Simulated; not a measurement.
# SrAg4Sb2: from bands to localised orbitals, part 3 of 4

Aim: build maximally localised Wannier functions for SrAg4Sb2 from several sets of trial orbitals, and check spreads and centres, and how well the models interpolate the bands. Plan: PBE, anion s p, 4×4×4; PBE, anion s p, 6×6×6; PBE, anion p, 4×4×4; PBE, metal d and anion p, 4×4×4; PBE, metal d, 4×4×4; r2SCAN, anion s p, 4×4×4 (level, trial orbitals, Wannier mesh).

Plane waves, PAW; no spin-orbit coupling unless a run is so named. The steps go on from the part before.

### 5 PBE, metal d and anion p, 4×4×4

input.yaml reads:

```yaml
crystal:
  lattice:
    - [2.3731705677, 1.3701506661, 8.4473733511]
    - [-2.3731705677, 1.3701506661, 8.4473733511]
    - [0.0, -2.7403013322, 8.4473733511]
  atoms:
    - { symbol: Sr, position: [0.0, 0.0, 0.0] }
    - { symbol: Ag, position: [0.143106165, 0.143106165, 0.143106165] }
    - { symbol: Ag, position: [0.856893835, 0.856893835, 0.856893835] }
    - { symbol: Ag, position: [0.4360015783, 0.4360015783, 0.4360015783] }
    - { symbol: Ag, position: [0.5639984217, 0.5639984217, 0.5639984217] }
    - { symbol: Sb, position: [0.2550134506, 0.2550134506, 0.2550134506] }
    - { symbol: Sb, position: [0.7449865494, 0.7449865494, 0.7449865494] }
kpoints:
  mp_grid: { grid: [6, 6, 6] }
  band_path:
    path:
      - [[0.0, 0.0, 0.0], [0.5, 0.5, 0.5], [0.8157944469477, 0.1842055530523, 0.5]]
      - [[0.5, -0.1842055530523, 0.1842055530523], [0.5, 1.085022704804e-16, 2.404230417246e-16], [0.0, 0.0, 0.0], [0.3421027765262, -0.3421027765262, 1.310552277253e-17]]
      - [[0.6578972234738, -2.379827186485e-17, 0.3421027765262], [0.5, -2.725492925185e-16, 0.5], [0.0, 0.0, 0.0]]
    npoints: 10
hamiltonian:
  xc: pbe
scf:
  occupations: { method: fermi_dirac, width: 0.02 }
  n_extra_bands: 6
output:
  forces: false
  stress: false
  eigenvalues: true
  wannier:
    kmesh: [4, 4, 4]
    projections: [{ species: Ag, l: d, shell: 4 }, { species: Sb, l: p, shell: 5 }]
    minimise: true
    write_hr: true
    conv_tol: 1.0e-08
    max_iter: 3000
```

The run is started by

```sh
$ dft run input.yaml --threads 4 --pin off --max-ram 5529MiB --backend cpu --events-out ev --progress --plain --runs-dir out
```

Log:

```text
Warning: RAYON_NUM_THREADS=4 ignored (pool sized by the plan → 4); use --threads N
basis.fft_grid_basis auto: the FFT boxes are laid along the combinations [[1, 0, -1], [0, 1, -1], [0, 0, 1]] of the cell's own vectors, 4.746, 4.746 and 8.881 Å long. The dense box has 32×32×60 points. Along the cell's own vectors, as sized, it would have 60×60×60, 3.52 times as many. Of the 12 symmetry operations that the crystal satisfies within crystal.symmetry.tolerance (time reversal apart; of a slab, those that keep its plane) the dense box along the cell's own vectors carries 12, and the one as laid loses 8 of those. basis.fft_grid_basis: typed keeps the cell's own vectors: state it where this run's energies or levels are differenced outside the engine with another run's, or held beside a run that keeps those vectors.
scf.n_extra_bands = 6 over 58 filled bands (N_el = 116.0): the run solves 64 bands
Engine: dft, x86_64-unknown-linux-gnu
Pseudopotentials: kind: paw
Pseudopotential: Sr, paw, valence charge 10, recommended cutoff 420 eV (normal), Sr.paw
Pseudopotential: Ag, paw, valence charge 19, recommended cutoff 420 eV (normal), Ag.paw
Pseudopotential: Sb, paw, valence charge 15, recommended cutoff 420 eV (normal), Sb.paw
Functional definition: PBE
  parameter kappa = 0.804
  parameter beta = 0.06672455060314922
  exchange = pbe_x(kappa = kappa, mu = beta*pi^2/3)
  correlation = pbe_c(beta = beta)
Crystal: 7 atoms, lattice volume = 164.805 Å³
Basis set: ecut = 420 eV, 3179 PW (Γ), FFT grids on a1−a3, a2−a3, a3
Bands: 64, of which v1, the nominal top of the filled ones, is band 58 counted from 1 (57 counted from 0)
Symmetry: 12 space group operations
Space group: R-3m (ITA 166), of the structure as read, at distance tolerance 5.5e-5 Å
k-points: 32 of 216
Non-local potential: Sr, projectors of the file, l = 0: 3, l = 1: 2, l = 2: 2
Non-local potential: Ag, projectors of the file, l = 0: 3, l = 1: 2, l = 2: 2, l = 3: 1
Non-local potential: Sb, projectors of the file, l = 0: 2, l = 1: 2, l = 2: 2, l = 3: 2
PAW form: soft (Blöchl's): semilocal exchange-correlation on the pseudo side does not see the compensation charge
PAW one-centre angular grid: Sr, 110 points (default); XC on 64 Gauss nodes
PAW one-centre angular grid: Ag, 590 points (default); XC on 64 Gauss nodes
PAW one-centre angular grid: Sb, 590 points (default); XC on 64 Gauss nodes
Initial density: superposition of atomic densities (neutral atoms: chi_scale 0, normalization atom), corrected by the library's trained network
Initial wavefunctions: pseudopotential atomic-orbital guess
Functional: x = pbe(κ = 0.804, μ = 0.2195149727645171), c = pbe(β = 0.06672455060314922)
SCF iter   1: F=—  HF=-46877.551564 eV  |F-HF|=—  |Δ(HF+E_count)|=         —  Δρ=1.84e-3  dr2=1.56e-2  ethr=1.77e-3  ⟨swp⟩=7.1  Hψ=8724  notcnv=0
preconditioner: auto → Kerker (q_TF=auto, 2.573 Å⁻¹)  [metal: Δε(μ)=0.021 eV  Ē_g=8.237 eV  σ=0.020 eV  W_gap=0.25  n_scr=42 (ndim 8)  ℏωp=22.8 eV  f_vac=0.001  D(μ)=2.83/eV (n_scr^D=16)]
SCF iter   2: F=—  HF=-46877.554385 eV  |F-HF|=—  |Δ(HF+E_count)|=   2.82e-3  Δρ=1.03e-3  dr2=3.86e-3  ethr=1.34e-5  ⟨swp⟩=2.4  Hψ=3650  notcnv=0  defer=22
SCF iter   3: F=—  HF=-46877.554068 eV  |F-HF|=—  |Δ(HF+E_count)|=   3.18e-4  Δρ=5.33e-4  dr2=1.42e-3  ethr=3.33e-6  ⟨swp⟩=2.9  Hψ=3227  notcnv=0  defer=22
SCF iter   4: F=—  HF=-46877.553819 eV  |F-HF|=—  |Δ(HF+E_count)|=   2.49e-4  Δρ=1.75e-4  dr2=1.59e-4  ethr=1.22e-6  ⟨swp⟩=2.0  Hψ=2869  notcnv=0  defer=22
SCF iter   5: F=—  HF=-46877.553808 eV  |F-HF|=—  |Δ(HF+E_count)|=   1.10e-5  Δρ=1.04e-4  dr2=5.35e-5  ethr=1.37e-7  ⟨swp⟩=2.7  Hψ=3235  notcnv=0  defer=22
SCF iter   6: F=—  HF=-46877.553790 eV  |F-HF|=—  |Δ(HF+E_count)|=   1.77e-5  Δρ=3.39e-5  dr2=1.20e-5  ethr=4.61e-8  ⟨swp⟩=2.0  Hψ=2138  notcnv=0  defer=22
SCF iter   7: F=—  HF=-46877.553789 eV  |F-HF|=—  |Δ(HF+E_count)|=   1.13e-6  Δρ=1.65e-5  dr2=4.38e-6  ethr=1.03e-8  ⟨swp⟩=2.0  Hψ=2111  notcnv=0  defer=22
SCF iter   8: F=—  HF=-46877.553789 eV  |F-HF|=—  |Δ(HF+E_count)|=   3.15e-7  Δρ=1.15e-5  dr2=1.86e-6  ethr=3.78e-9  ⟨swp⟩=1.7  Hψ=2061  notcnv=0  defer=22
SCF iter   9: F=—  HF=-46877.553788 eV  |F-HF|=—  |Δ(HF+E_count)|=   2.17e-7  Δρ=5.42e-6  dr2=4.59e-7  ethr=1.61e-9  ⟨swp⟩=2.0  Hψ=2126  notcnv=0  defer=22
SCF iter  10: F=-46877.553788 eV  HF=-46877.553788 eV  |F-HF|=5.38e-9  |Δ(HF+E_count)|=   7.38e-8  Δρ=2.27e-6  dr2=1.43e-8  ethr=8.62e-11  ⟨swp⟩=6.4  Hψ=6003  notcnv=0
SCF 1 converged in 10 iterations: F = -46877.553788 eV  dr2 = 1.43e-8
NSCF: frozen V_eff on 73 k-points
NSCF: frozen V_eff on 16 k-points
the Wannier pass solved 16 of the 64 points of its mesh, and has the states at the others by symmetry: states obtained by the crystal's operations at points that were solved too leave a residual of 6.00e-13 eV (read by the count's bands and the next), within 8.33e-6 eV
NSCF: frozen V_eff on 16 k-points
the Wannier pass solved 16 of the 64 points of its mesh, and has the states at the others by symmetry: states obtained by the crystal's operations at points that were solved too leave a residual of 4.97e-13 eV (read by the count's bands and the next), within 8.33e-6 eV
SCF converged after 10 iterations
Free energy (F): -46877.553788 eV
Harris-Foulkes:  -46877.553788 eV  (|F-HF|=5.38e-9)
Internal energy: -46877.550277 eV  (E = F + TS)
E sigma→0 (E₀):  -46877.552033 eV
Entropy (-TS):   -0.003511 eV (-0.502 meV/atom)
Fermi energy:    12.783416 eV
--- Per-component energies (eV) ---
  E_band       = -1612.296119
  E_kinetic    = 2769.899410
  E_local      = -18013.210029  (includes V_loc(G=0)·N_el)
  E_nonlocal   = 1249.696425
  E_hartree    = 8179.343587
  E_xc         = -1189.725440
  E_vxc        = -1294.400579  (∫ρ·V_xc dr)
  E_paw        = -27457.817080  (= ΣΔE_a)
  E_vpaw       = -2682.965553  (= ΣTr[D̂ρ^β])
  E_aug_tail   = 0.001267  (compensation charges beyond the density's cutoff)
  E_ewald      = -12415.738417
  E_smearing   = -0.003511  (= −TS)
  E_closure    = 0.000000  (closes the sum)
  Σ components = -46877.553788   (vs F -46877.553788, Δ=0.00e0)
--- Band table (eV; the first three rows and the last of 32) ---
  k-point 0: bands = ["-79.5773", "-79.5768", "-79.4416", "-79.4365", "-43.0810", "-43.0810", "-43.0801", "-43.0801", "-43.0264", "-43.0168", "-42.9588", "-42.9511", "-42.9263", "-42.9263", "-42.8945", "-42.8945", "-23.0172", "-16.0836", "-16.0834", "-16.0817", "-16.0817", "-16.0815", "-16.0815", "-16.0666", "-16.0666", "-16.0663", "-16.0663", "-5.0917", "-5.0297", "-5.0297", "2.2006", "2.8644", "6.7981", "6.7981", "7.1719", "7.1719", "7.2781", "7.3238", "7.3238", "7.4218", "7.4218", "7.5832", "7.6329", "8.2002", "8.2002", "8.4024", "8.4845", "8.5733", "8.5733", "8.7318", "8.7318", "8.9108", "8.9108", "11.8724", "12.3717", "12.3717", "12.8058", "13.2414", "13.2414", "13.7612", "14.2172", "15.1139", "15.1139", "16.3543"]
  k-point 1: bands = ["-79.5773", "-79.5768", "-79.4413", "-79.4368", "-43.0815", "-43.0810", "-43.0801", "-43.0798", "-43.0268", "-43.0171", "-42.9584", "-42.9525", "-42.9264", "-42.9233", "-42.8960", "-42.8939", "-23.0166", "-16.0834", "-16.0833", "-16.0819", "-16.0817", "-16.0817", "-16.0814", "-16.0667", "-16.0665", "-16.0665", "-16.0662", "-5.0855", "-5.0497", "-5.0338", "2.3780", "2.9294", "6.7192", "6.8980", "6.9557", "7.1591", "7.2016", "7.3543", "7.4497", "7.5314", "7.6036", "7.6339", "7.8618", "8.1583", "8.2420", "8.3968", "8.4442", "8.5436", "8.6117", "8.6826", "8.7368", "8.7830", "8.8349", "10.9587", "11.4307", "12.0315", "12.3340", "12.6142", "13.7574", "14.1000", "14.2291", "15.3098", "15.5487", "15.6979"]
  k-point 2: bands = ["-79.5772", "-79.5768", "-79.4406", "-79.4377", "-43.0823", "-43.0805", "-43.0802", "-43.0798", "-43.0278", "-43.0176", "-42.9579", "-42.9543", "-42.9267", "-42.9180", "-42.8993", "-42.8927", "-23.0154", "-16.0832", "-16.0830", "-16.0822", "-16.0818", "-16.0817", "-16.0813", "-16.0668", "-16.0667", "-16.0662", "-16.0658", "-5.0899", "-5.0723", "-5.0419", "2.7759", "3.0729", "6.6539", "6.9154", "7.1250", "7.1271", "7.1937", "7.3722", "7.5427", "7.6545", "7.7285", "7.7490", "7.8223", "8.1303", "8.2244", "8.4107", "8.4623", "8.4695", "8.5654", "8.6467", "8.6791", "8.7685", "9.2253", "9.7615", "10.1295", "11.0227", "11.3844", "12.2069", "13.6503", "14.1870", "14.4620", "15.5522", "15.8810", "16.3934"]
  k-point 31: bands = ["-79.5773", "-79.5768", "-79.4416", "-79.4365", "-43.0810", "-43.0810", "-43.0801", "-43.0801", "-43.0264", "-43.0168", "-42.9588", "-42.9511", "-42.9263", "-42.9263", "-42.8945", "-42.8945", "-23.0172", "-16.0838", "-16.0833", "-16.0817", "-16.0817", "-16.0815", "-16.0815", "-16.0667", "-16.0667", "-16.0663", "-16.0663", "-5.0924", "-5.0297", "-5.0297", "2.4569", "2.5605", "6.7746", "6.7746", "7.2060", "7.2060", "7.2852", "7.3115", "7.3115", "7.4226", "7.4226", "7.4302", "8.0569", "8.1756", "8.2300", "8.2300", "8.5522", "8.5522", "8.7333", "8.7333", "8.7852", "8.9020", "8.9020", "10.8475", "12.4296", "12.4296", "13.1424", "13.1424", "13.1489", "13.6535", "15.1291", "15.1291", "15.4782", "16.1219"]
Wannier search: line search 1 of at most 3000: gauge-dependent spread (as the search counts it) 3.9612298 Å², largest recent change 7.0e-1 Å² and fall left 1.7e-3 Å² against conv_tol 1.0e-8 Å², 0 stops escaped
WARN: <dir> 402 periodic images of 376 elements of H(R) lie 4.88e-4 to 1.95e-3 Å beyond their element's nearest image, near the 9.77e-4 Å window within which an element is shared among its images; whether they share it moves the interpolated H(k) by 3.9e-2 eV (Frobenius norm, root mean square over the Brillouin zone); at the model's own mesh points H(k) does not change
```

Run time: 39 s. Hardware: 4 threads of AMD EPYC 7R43 (Zen 3), shared host; peak memory 0.79 GiB.

wannier.win, as written (k points left out):

```
! dft wannier90 interface
! projections by site (counted from 0) and shell: 1 4D, 2 4D, 3 4D, 4 4D, 5 5P, 6 5P
! states of the run's bands (counted from 1): combinations of 33-59
! their least projectability: 0.6510
num_bands = 26
num_wann  = 26
num_iter  = 2000
conv_tol = 1e-8
conv_window = 5
guiding_centres = true
ws_search_size = 3 2 2
write_hr = true

begin unit_cell_cart
Ang
  2.3731705677047694  1.3701506660972462  8.4473733511
  -2.3731705677047694  1.3701506660972462  8.4473733511
  0.0  -2.7403013321944925  8.4473733511
end unit_cell_cart

begin atoms_frac
Sr  0.0  0.0  0.0
Ag  0.143106165  0.143106165  0.143106165
Ag  0.856893835  0.856893835  0.856893835
Ag  0.4360015783  0.4360015783  0.4360015783
Ag  0.5639984217  0.5639984217  0.5639984217
Sb  0.2550134506  0.2550134506  0.2550134506
Sb  0.7449865494  0.7449865494  0.7449865494
end atoms_frac

mp_grid = 4 4 4
```

wannier.win names the bands that the functions span: combinations of 33-59 (counted from 1; 58 are filled by count, though the bands overlap). Combinations are drawn from entangled bands, so such a model needn't follow any one band.

The head of wannier.spreads.toml:

```toml
omega_i_ang2 = 41.257719953155785
omega_d_ang2 = 0.08103748978104185
omega_od_ang2 = 3.861166201252967
omega_total_ang2 = 45.199923644189795
least_projectability = 0.6510027391948354
b_vectors_match_mmn = true
n_iter = 77
converged = true
rejected_fitted_steps = 3
```

The functions (centres in Å, on-site energies from the highest level of the last filled band):

```
 n       x       y       z  spread (Å²)  on-site (eV)  nearest atoms  distance (Å)
 1   0.005   0.029   3.620        0.901        -5.011            Ag2          0.03
 2  -0.038   0.019   3.639        0.962        -5.081            Ag2          0.04
 3   0.001  -0.043   3.644        0.954        -5.068            Ag2          0.05
 4   0.040   0.017   3.640        0.966        -5.071            Ag2          0.05
 5  -0.008  -0.022   3.617        0.877        -5.033            Ag2          0.03
 6   0.035  -0.026  21.703        0.965        -5.072            Ag3          0.05
 7  -0.037  -0.022  21.698        0.952        -5.065            Ag3          0.05
 8  -0.003   0.043  21.703        0.963        -5.082            Ag3          0.04
 9   0.028   0.012  21.722        0.904        -5.010            Ag3          0.03
10  -0.022  -0.006  21.725        0.875        -5.035            Ag3          0.02
11   0.008   0.005  11.038        0.925        -5.079            Ag4          0.01
12   0.001   0.000  11.080        0.884        -5.160            Ag4          0.03
13   0.000   0.000  11.080        0.877        -5.161            Ag4          0.03
14   0.024  -0.052  11.032        1.006        -5.179            Ag4          0.06
15  -0.034   0.047  11.032        1.006        -5.179            Ag4          0.06
16   0.008  -0.005  14.304        0.925        -5.079            Ag5          0.01
17   0.001   0.000  14.262        0.884        -5.160            Ag5          0.03
18   0.000   0.000  14.263        0.877        -5.161            Ag5          0.03
19   0.024   0.052  14.310        1.006        -5.179            Ag5          0.06
20  -0.033  -0.047  14.310        1.006        -5.179            Ag5          0.06
21   0.023  -0.013   6.278        4.918        -3.496            Sb6          0.19
22  -0.074  -0.094   6.333        4.161        -3.551            Sb6          0.18
23   0.044   0.112   6.333        4.161        -3.551            Sb6          0.18
24   0.023   0.013  19.064        4.918        -3.496            Sb7          0.19
```
(2 more functions)

The largest hoppings ⟨m, 0|H|n, R⟩, one of each Hermitian pair (signs follow the phases of the functions):

```
 m   n       R  distance (Å)  t (eV)
20  22   1 0 0          2.72   0.561
19  23   0 0 1          2.72   0.561
25  15   0 1 0          2.72  -0.561
26  14   0 0 1          2.72  -0.560
26  26  1 0 -1          4.75   0.555
22  22  1 -1 0          4.75   0.554
23  23  0 1 -1          4.75   0.554
25  25  1 -1 0          4.75   0.552
26  14   1 0 0          2.79  -0.550
20  22   0 1 0          2.79   0.549
19  23   0 1 0          2.79   0.549
25  15   1 0 0          2.79  -0.549
25  15   0 0 1          2.83  -0.509
19  23   1 0 0          2.83   0.509
```

Interpolated bands at the corners of the path, eV from the highest level of the last filled band (the lowest 18 left out):

```
point    e19    e20    e21    e22    e23    e24    e25    e26
    Γ  -4.51  -4.33  -4.33  -1.37  -0.87  -0.87   0.00   0.00
    T  -4.46  -4.34  -4.34  -2.39  -0.81  -0.81  -0.10  -0.10
  H_2  -4.61  -4.57  -4.36  -4.03  -3.54  -3.14  -2.05  -2.03
  H_0  -4.61  -4.57  -4.36  -4.04  -3.54  -3.12  -2.05  -2.03
    L  -4.56  -4.30  -4.29  -3.76  -2.85  -2.82  -2.74  -1.17
    Γ  -4.51  -4.33  -4.33  -1.37  -0.87  -0.87   0.00   0.00
  S_0  -4.60  -4.59  -4.37  -3.96  -3.63  -3.14  -2.11  -2.02
  S_2  -4.60  -4.58  -4.37  -3.96  -3.63  -3.14  -2.09  -2.04
    F  -4.57  -4.45  -4.29  -3.68  -2.67  -2.41  -2.23  -1.38
    Γ  -4.51  -4.33  -4.33  -1.37  -0.87  -0.87   0.00   0.00
```

Along the path each interpolated band stays within 0.05, 0.04, 0.03, 0.02, 0.03, 0.04, 0.04, 0.01, 0.01, 0.01, 0.01, 0.06 and so on, 0.27 at most for the rest, eV of the nearest computed level, from the lowest band up.

(Part 3 of 4 ends here.)
